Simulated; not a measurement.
# C2H4AsN: a spread of methods and bases

How do the results and run time of C2H4AsN respond when the settings are drawn wide?

Method: the settings change from run to run; program: unnamed code, Gaussian basis.

### 1 The geometry

The geometry comes from an earlier relaxation with PBE0-D4 in a triple-zeta def2 set; it is a stationary point, not always the lowest conformer.

SMILES `N=C1C[AsH]1`, 8 atoms, charge 0, spin multiplicity 1.

Atoms are counted from 1 here; the program's logs count them from 0.

Bond lengths: N1–C2 1.248 Å, N1–H5 1.025 Å, C2–C3 1.451 Å, C2–As4 1.960 Å, C3–As4 2.033 Å, C3–H6 1.085 Å, C3–H7 1.087 Å, As4–H8 1.525 Å. Angles: C2–N1–H5 110.9°, N1–C2–C3 146.6°, N1–C2–As4 142.0°, C3–C2–As4 71.4°, C2–C3–As4 66.0°, C2–C3–H6 118.9°, C2–C3–H7 117.4°, As4–C3–H6 118.1°, As4–C3–H7 112.7°, H6–C3–H7 114.8°, C2–As4–C3 42.6°, C2–As4–H8 91.0°, C3–As4–H8 92.7°.

### 2 BHLYP/def2-TZVPD

This run has density fitting with cc-pVTZ-jkfit, D3(BJ) with three-body dispersion, relativity set to scalar.

File in.yaml:

```yaml
crystal:
  periodic: [false, false, false]
  atoms:
    - {symbol: N, position_ang: [-1.307821, 0.831972, -0.938320]}
    - {symbol: C, position_ang: [-0.415982, 0.110485, -0.447741]}
    - {symbol: C, position_ang: [0.865249, 0.061216, 0.231451]}
    - {symbol: As, position_ang: [0.053078, -1.766349, -0.133992]}
    - {symbol: H, position_ang: [-1.066161, 1.824176, -0.847763]}
    - {symbol: H, position_ang: [0.926246, 0.397016, 1.261540]}
    - {symbol: H, position_ang: [1.754483, 0.252315, -0.363044]}
    - {symbol: H, position_ang: [-0.716892, -1.767830, 1.182070]}
basis:
  gaussian: {orbitals: def2-TZVPD, fitting: {mean_field: cc-pVTZ-jkfit}}
hamiltonian: {xc: {name: BHLYP}, dispersion: d3bjatm, pseudopotentials: {relativity: scalar}}
```

Command:

```bash
> dft run in.yaml --threads 2 --pin off --events-out ev --progress --plain --max-ram 4352MiB
```

Output:

```text
Functional definition: BHLYP
  name "BHLYP"
  cite "Becke, J. Chem. Phys. 98, 1372 (1993) doi:10.1063/1.464304"
  cite "Becke, Phys. Rev. A 38, 3098 (1988) doi:10.1103/PhysRevA.38.3098"
  cite "Lee, Yang & Parr, Phys. Rev. B 37, 785 (1988) doi:10.1103/PhysRevB.37.785"
  parameter a = 0.5
  exchange = (1 - a)*b88_x + a*exact_x
  correlation = lyp_c
564 factors; integrals over basis functions are off by at most 5.0e-1 eV
mean field evaluation 1: about -64991.4343 eV, gradient 5.4e1 eV
mean field evaluation 2: about -64987.8055 eV, gradient 6.5e1 eV
mean field evaluation 4: about -64998.2114 eV, gradient 2.9e0 eV
mean field evaluation 8: about -64998.2273 eV, gradient 9.8e-2 eV
mean field evaluation 16: about -64998.2273 eV, gradient 4.0e-5 eV
mean field -64998.22731880 eV, -2388.6407965849 hartree, gradient 4.0e-5 eV, S^2 0.000000; 0 other end points of the search recorded, 0 dependent functions left out
reference -64998.22749020 eV, -2388.6408028840 hartree; 28, 28 occupied and 173, 173 virtual orbitals, 564 factors
Total energy: -64998.48039072 eV, -2388.6500968066 hartree
Relativity: scalar
```

Run time: 4.4 s. Hardware: 2 threads of Arm Neoverse V1, shared host; peak memory 0.3 GiB.

### 3 HF/aug-cc-pVTZ

Set apart from the defaults: finite nuclei, relativity set to scalar.

Changes to in.yaml since step 2:

```diff
@@ -12,3 +12,3 @@
 basis:
-  gaussian: {orbitals: def2-TZVPD, fitting: {mean_field: cc-pVTZ-jkfit}}
-hamiltonian: {xc: {name: BHLYP}, dispersion: d3bjatm, pseudopotentials: {relativity: scalar}}
+  gaussian: {orbitals: aug-cc-pVTZ, nuclear_model: gaussian}
+hamiltonian: {xc: {name: HF}, pseudopotentials: {relativity: scalar}}
```

Same command.

Output:

```text
Functional definition: HF
  name "HF"
  cite "Fock, Z. Phys. 61, 126 (1930) doi:10.1007/BF01340294"
  parent pbe
  exchange = exact_x
  correlation = 0
1555 factors; their error is unknown
mean field evaluation 1: about -64927.8016 eV, gradient 3.7e1 eV
mean field evaluation 2: about -64930.4887 eV, gradient 2.2e1 eV
mean field evaluation 4: about -64931.6136 eV, gradient 1.2e0 eV
mean field evaluation 8: about -64931.6231 eV, gradient 7.4e-2 eV
mean field -64932.89656281 eV, -2386.2399355851 hartree, gradient 1.4e-5 eV, S^2 0.000000; 0 other end points of the search recorded, 0 dependent functions left out
reference -64932.89656281 eV, -2386.2399355851 hartree; 28, 28 occupied and 261, 261 virtual orbitals, 1555 factors
Total energy: -64932.89656281 eV, -2386.2399355851 hartree
Relativity: scalar
```

It took 6 s on 2 threads of Arm Neoverse V1, shared host; peak memory 0.63 GiB.

### 4 MP2/def2-TZVPD

Options: charge -1, multiplicity 2, relativity set to none, correlated electrons set to all.

Changes to in.yaml since step 3:

```diff
@@ -12,3 +12,6 @@
 basis:
-  gaussian: {orbitals: aug-cc-pVTZ, nuclear_model: gaussian}
-hamiltonian: {xc: {name: HF}, pseudopotentials: {relativity: scalar}}
+  gaussian: {orbitals: def2-TZVPD}
+total_charge: -1
+magnetization: {spin_polarized: true, initial_magnetization: 1}
+hamiltonian: {xc: {name: HF}, pseudopotentials: {relativity: none}}
+correlation: {method: mp2, electrons: all}
```

Launched as before.

Output, shortened:

```text
Functional definition: HF
  name "HF"
  cite "Fock, Z. Phys. 61, 126 (1930) doi:10.1007/BF01340294"
  parent pbe
[...]
1348 factors; integrals over basis functions are off by at most 9.7e-4 eV
[...]
a density is far from that of the atoms, so the factors are made again for it
1388 factors; integrals over basis functions are off by at most 9.7e-4 eV
[...]
mean field -64399.33109843 eV, -2366.6317664330 hartree, gradient 2.1e-6 eV, S^2 0.760810; 11 other end points of the search recorded, 0 dependent functions left out
reference -64399.33109843 eV, -2366.6317664330 hartree; 29, 28 occupied and 172, 173 virtual orbitals, 1388 factors
second order -26.67275113 eV of doubles, -0.00000000 eV of singles
Total energy: -64426.00384956 eV, -2367.6119719575 hartree
```

Wall time 86 s (2 threads of Arm Neoverse V1, shared host); peak memory 0.83 GiB.

⟨S²⟩ 0.761.

### 5 BHLYP/def2-SVPD

This run has charge +1, multiplicity 2, atoms shaken by 0.08 Å, D3(BJ) dispersion.

File in.yaml:

```yaml
crystal:
  periodic: [false, false, false]
  atoms:
    - {symbol: N, position_ang: [-1.414266, 0.771243, -0.974367]}
    - {symbol: C, position_ang: [-0.579279, 0.128699, -0.558834]}
    - {symbol: C, position_ang: [0.929663, 0.127786, 0.365403]}
    - {symbol: As, position_ang: [0.058857, -1.868120, -0.232899]}
    - {symbol: H, position_ang: [-1.041756, 1.855180, -0.888519]}
    - {symbol: H, position_ang: [0.834076, 0.428063, 1.139870]}
    - {symbol: H, position_ang: [1.692579, 0.283512, -0.420678]}
    - {symbol: H, position_ang: [-0.689794, -1.677121, 1.141352]}
basis:
  gaussian: {orbitals: def2-SVPD}
total_charge: 1
magnetization: {spin_polarized: true, initial_magnetization: 1}
hamiltonian: {xc: {name: BHLYP}, dispersion: d3bj}
output: {forces: true}
```

Same command.

Output, shortened:

```text
Functional definition: BHLYP
  name "BHLYP"
  cite "Becke, J. Chem. Phys. 98, 1372 (1993) doi:10.1063/1.464304"
  cite "Becke, Phys. Rev. A 38, 3098 (1988) doi:10.1103/PhysRevA.38.3098"
  cite "Lee, Yang & Parr, Phys. Rev. B 37, 785 (1988) doi:10.1103/PhysRevB.37.785"
[...]
1276 factors; integrals over basis functions are off by at most 1.0e-3 eV
[...]
mean field -64443.20414570 eV, -2368.2440711820 hartree, gradient 2.1e-5 eV, S^2 0.767142; 2 other end points of the search recorded, 0 dependent functions left out
[...]
reference -64443.20431430 eV, -2368.2440773779 hartree; 28, 27 occupied and 102, 103 virtual orbitals, 1276 factors
Total energy: -64443.45558523 eV, -2368.2533114142 hartree
Atom 0 at    -1.414266     0.771243    -0.974367 Å, force    -3.015838     8.099950    -2.164232 eV/Å
Atom 1 at    -0.579279     0.128699    -0.558834 Å, force     7.071002    -5.582012     4.092236 eV/Å
Atom 2 at     0.929663     0.127786     0.365403 Å, force     0.129899   -10.095123   -21.955741 eV/Å
Atom 3 at     0.058857    -1.868120    -0.232899 Å, force     0.282416     2.977516     2.231959 eV/Å
Atom 4 at    -1.041756     1.855180    -0.888519 Å, force    -2.177855    -2.566920    -0.658123 eV/Å
Atom 5 at     0.834076     0.428063     1.139870 Å, force    -2.112643     7.193076    18.251767 eV/Å
Atom 6 at     1.692579     0.283512    -0.420678 Å, force    -0.392839     0.585492     1.144887 eV/Å
Atom 7 at    -0.689794    -1.677121     1.141352 Å, force     0.215858    -0.611979    -0.942754 eV/Å
Dipole moment:     0.187027     0.625037     0.099847 e Å
```

Wall time 10 s (2 threads of Arm Neoverse V1, shared host); peak memory 0.39 GiB.

Largest force 24.166 eV/Å, ⟨S²⟩ 0.767.

### 6 rPW86-PBE/ANO-RCC-VTZP

Set apart from the defaults: D4 dispersion.

File in.yaml:

```yaml
crystal:
  periodic: [false, false, false]
  atoms:
    - {symbol: N, position_ang: [-1.307821, 0.831972, -0.938320]}
    - {symbol: C, position_ang: [-0.415982, 0.110485, -0.447741]}
    - {symbol: C, position_ang: [0.865249, 0.061216, 0.231451]}
    - {symbol: As, position_ang: [0.053078, -1.766349, -0.133992]}
    - {symbol: H, position_ang: [-1.066161, 1.824176, -0.847763]}
    - {symbol: H, position_ang: [0.926246, 0.397016, 1.261540]}
    - {symbol: H, position_ang: [1.754483, 0.252315, -0.363044]}
    - {symbol: H, position_ang: [-0.716892, -1.767830, 1.182070]}
basis:
  gaussian: {orbitals: ANO-RCC-VTZP}
hamiltonian: {xc: {name: rPW86-PBE}, dispersion: d4}
output: {forces: true}
```

Launched as before.

Output, shortened:

```text
Functional definition: rPW86-PBE
  name "rPW86-PBE"
  cite "Murray, Lee & Langreth, J. Chem. Theory Comput. 5, 2754 (2009) doi:10.1021/ct900365q"
  cite "Perdew, Burke & Ernzerhof, Phys. Rev. Lett. 77, 3865 (1996) doi:10.1103/PhysRevLett.77.3865"
  parent pbe
[...]
1323 factors; their error is unknown
[...]
mean field -65183.34791712 eV, -2395.4438530940 hartree, gradient 1.2e-5 eV, S^2 0.000000; 0 other end points of the search recorded, 0 dependent functions left out
[...]
reference -65183.34805823 eV, -2395.4438582798 hartree; 28, 28 occupied and 161, 161 virtual orbitals, 1323 factors
Total energy: -65183.54158627 eV, -2395.4509703040 hartree
Relativity: scalar
Atom 0 at    -1.307821     0.831972    -0.938320 Å, force    -0.608265     0.246875    -0.325525 eV/Å
Atom 1 at    -0.415982     0.110485    -0.447741 Å, force     0.278921     0.003868     0.167901 eV/Å
Atom 2 at     0.865249     0.061216     0.231451 Å, force     0.278760     0.391028     0.135421 eV/Å
Atom 3 at     0.053078    -1.766349    -0.133992 Å, force     0.055996    -0.971500    -0.239215 eV/Å
Atom 4 at    -1.066161     1.824176    -0.847763 Å, force     0.010652     0.278306    -0.011517 eV/Å
Atom 5 at     0.926246     0.397016     1.261540 Å, force     0.034133     0.038787     0.068301 eV/Å
Atom 6 at     1.754483     0.252315    -0.363044 Å, force     0.083509     0.016547    -0.016453 eV/Å
Atom 7 at    -0.716892    -1.767830     1.182070 Å, force    -0.133707    -0.003912     0.221087 eV/Å
Dipole moment:     0.385005     0.149642     0.219454 e Å
```

Run time: 17 s. Hardware: 2 threads of Arm Neoverse V1, shared host; peak memory 0.34 GiB.

Largest force 1.002 eV/Å, dipole 2.25 D.

### 7 revPBE0/cc-pVDZ

This run has D3(BJ) with three-body dispersion, the search for lower states set to off.

Changes to in.yaml since step 6:

```diff
@@ -12,4 +12,4 @@
 basis:
-  gaussian: {orbitals: ANO-RCC-VTZP}
-hamiltonian: {xc: {name: rPW86-PBE}, dispersion: d4}
-output: {forces: true}
+  gaussian: {orbitals: cc-pVDZ}
+hamiltonian: {xc: {name: revPBE0}, dispersion: d3bjatm}
+scf: {lower_state_search: off}
```

Launched as before.

Output, shortened:

```text
Functional definition: revPBE0
  name "revPBE0"
  cite "Zhang & Yang, Phys. Rev. Lett. 80, 890 (1998) doi:10.1103/PhysRevLett.80.890"
  cite "Adamo & Barone, J. Chem. Phys. 110, 6158 (1999) doi:10.1063/1.478522"
  cite "Perdew, Burke & Ernzerhof, Phys. Rev. Lett. 77, 3865 (1996) doi:10.1103/PhysRevLett.77.3865"
[...]
900 factors; integrals over basis functions are off by at most 1.4e-3 eV
[...]
mean field -64462.30727420 eV, -2368.9460982056 hartree, gradient 3.3e-6 eV, S^2 0.000000; 0 other end points of the search recorded, 0 dependent functions left out
reference -64462.30730270 eV, -2368.9460992529 hartree; 28, 28 occupied and 61, 61 virtual orbitals, 900 factors
Total energy: -64462.69132408 eV, -2368.9602117785 hartree
Checks for a lower state left out: stability, starts, cluster_reference, orbital_swaps, neighbouring_geometries, increment
```

Wall time 1.4 s (2 threads of Arm Neoverse V1, shared host).

### 8 BHLYP/aug-cc-pVDZ

This run has finite nuclei.

Changes to in.yaml since step 7:

```diff
@@ -12,4 +12,4 @@
 basis:
-  gaussian: {orbitals: cc-pVDZ}
-hamiltonian: {xc: {name: revPBE0}, dispersion: d3bjatm}
-scf: {lower_state_search: off}
+  gaussian: {orbitals: aug-cc-pVDZ, nuclear_model: gaussian}
+hamiltonian: {xc: {name: BHLYP}}
+output: {forces: true}
```

Launched as before.

Output, shortened:

```text
Functional definition: BHLYP
  name "BHLYP"
  cite "Becke, J. Chem. Phys. 98, 1372 (1993) doi:10.1063/1.464304"
  cite "Becke, Phys. Rev. A 38, 3098 (1988) doi:10.1103/PhysRevA.38.3098"
  cite "Lee, Yang & Parr, Phys. Rev. B 37, 785 (1988) doi:10.1103/PhysRevB.37.785"
[...]
1471 factors; integrals over basis functions are off by at most 8.6e-4 eV
[...]
mean field -64465.12707629 eV, -2369.0497240211 hartree, gradient 2.1e-5 eV, S^2 0.000000; 0 other end points of the search recorded, 0 dependent functions left out
[...]
reference -64465.12728479 eV, -2369.0497316832 hartree; 28, 28 occupied and 113, 113 virtual orbitals, 1471 factors
Total energy: -64465.12728479 eV, -2369.0497316832 hartree
Atom 0 at    -1.307821     0.831972    -0.938320 Å, force     0.101237     0.257240     0.031149 eV/Å
Atom 1 at    -0.415982     0.110485    -0.447741 Å, force    -0.066434    -0.040883    -0.081330 eV/Å
Atom 2 at     0.865249     0.061216     0.231451 Å, force     0.180195     0.172559     0.052907 eV/Å
Atom 3 at     0.053078    -1.766349    -0.133992 Å, force    -0.143683    -0.105252     0.118588 eV/Å
Atom 4 at    -1.066161     1.824176    -0.847763 Å, force    -0.061261    -0.217940    -0.015151 eV/Å
Atom 5 at     0.926246     0.397016     1.261540 Å, force    -0.015739    -0.017954    -0.045198 eV/Å
Atom 6 at     1.754483     0.252315    -0.363044 Å, force    -0.053382     0.012764     0.021780 eV/Å
Atom 7 at    -0.716892    -1.767830     1.182070 Å, force     0.059067    -0.060535    -0.082745 eV/Å
Dipole moment:     0.408579     0.167591     0.268472 e Å
```

Wall time 6.5 s (2 threads of Arm Neoverse V1, shared host); peak memory 0.35 GiB.

Largest force 0.278 eV/Å, dipole 2.48 D.

### 9 PBEsol/pcseg-2

This run has charge +1, multiplicity 2, restricted open-shell orbitals, high accuracy, the search for lower states set to full.

Changes to in.yaml since step 8:

```diff
@@ -12,4 +12,7 @@
 basis:
-  gaussian: {orbitals: aug-cc-pVDZ, nuclear_model: gaussian}
-hamiltonian: {xc: {name: BHLYP}}
-output: {forces: true}
+  gaussian: {orbitals: pcseg-2}
+total_charge: 1
+magnetization: {spin_polarized: false, initial_magnetization: 1}
+hamiltonian: {xc: {name: PBEsol}}
+accuracy: high
+scf: {lower_state_search: full}
```

Launched as before.

Output, shortened:

```text
Functional definition: PBEsol
  name "PBEsol"
  cite "Perdew et al., Phys. Rev. Lett. 100, 136406 (2008) doi:10.1103/PhysRevLett.100.136406"
  cite "Perdew, Burke & Ernzerhof, Phys. Rev. Lett. 77, 3865 (1996) doi:10.1103/PhysRevLett.77.3865"
  parent pbesol
[...]
3342 factors; integrals over basis functions are off by at most 4.4e-9 eV
[...]
mean field -64392.05625102 eV, -2366.3644207215 hartree, gradient 4.2e-8 eV, S^2 0.750000; 10 other end points of the search recorded, 0 dependent functions left out
reference -64392.05625514 eV, -2366.3644208730 hartree; 28, 27 occupied and 161, 162 virtual orbitals, 3342 factors
Total energy: -64392.05625514 eV, -2366.3644208730 hartree
```

It took 64 s on 2 threads of Arm Neoverse V1, shared host; peak memory 1 GiB.

### 10 All runs side by side

| level | charge | multiplicity | geometry | functions | energy (eV) | time |
| --- | --- | --- | --- | --- | --- | --- |
| BHLYP/def2-TZVPD | 0 | 1 | relaxed | 201 | -64998.480 | 4.4 s |
| HF/aug-cc-pVTZ | 0 | 1 | relaxed | 289 | -64932.897 | 6 s |
| MP2/def2-TZVPD | -1 | 2 | relaxed | 201 | -64426.004 | 86 s |
| BHLYP/def2-SVPD | 1 | 2 | shaken | 130 | -64443.456 | 10 s |
| rPW86-PBE/ANO-RCC-VTZP | 0 | 1 | relaxed | 189 | -65183.542 | 17 s |
| revPBE0/cc-pVDZ | 0 | 1 | relaxed | 89 | -64462.691 | 1.4 s |
| BHLYP/aug-cc-pVDZ | 0 | 1 | relaxed | 141 | -64465.127 | 6.5 s |
| PBEsol/pcseg-2 | 1 | 2 | relaxed | 189 | -64392.056 | 64 s |

### 11 What came out

```
                                         quantity                   value
                                             runs                       8
                                         quickest  revPBE0/cc-pVDZ, 1.4 s
                                          slowest    MP2/def2-TZVPD, 86 s
spread of total energies, same state and geometry                720.9 eV
                  dipole, same state and geometry          2.25 to 2.48 D
```

MP2/def2-TZVPD took 63 times as long as revPBE0/cc-pVDZ. The jobs differ in tasks and options as well as level. The totals spread over 721 eV; they can't be compared across methods or bases. Some of these runs are scalar-relativistic and others not, which shifts the totals of all-electron atoms past neon by eV; core potentials, where a basis has them, take the core out of the total altogether. At the PBE0-D4/def2-TZVP geometry and in the same state, runs without warnings or point charges leave forces up to 1.00 eV/Å (rPW86-PBE/ANO-RCC-VTZP).
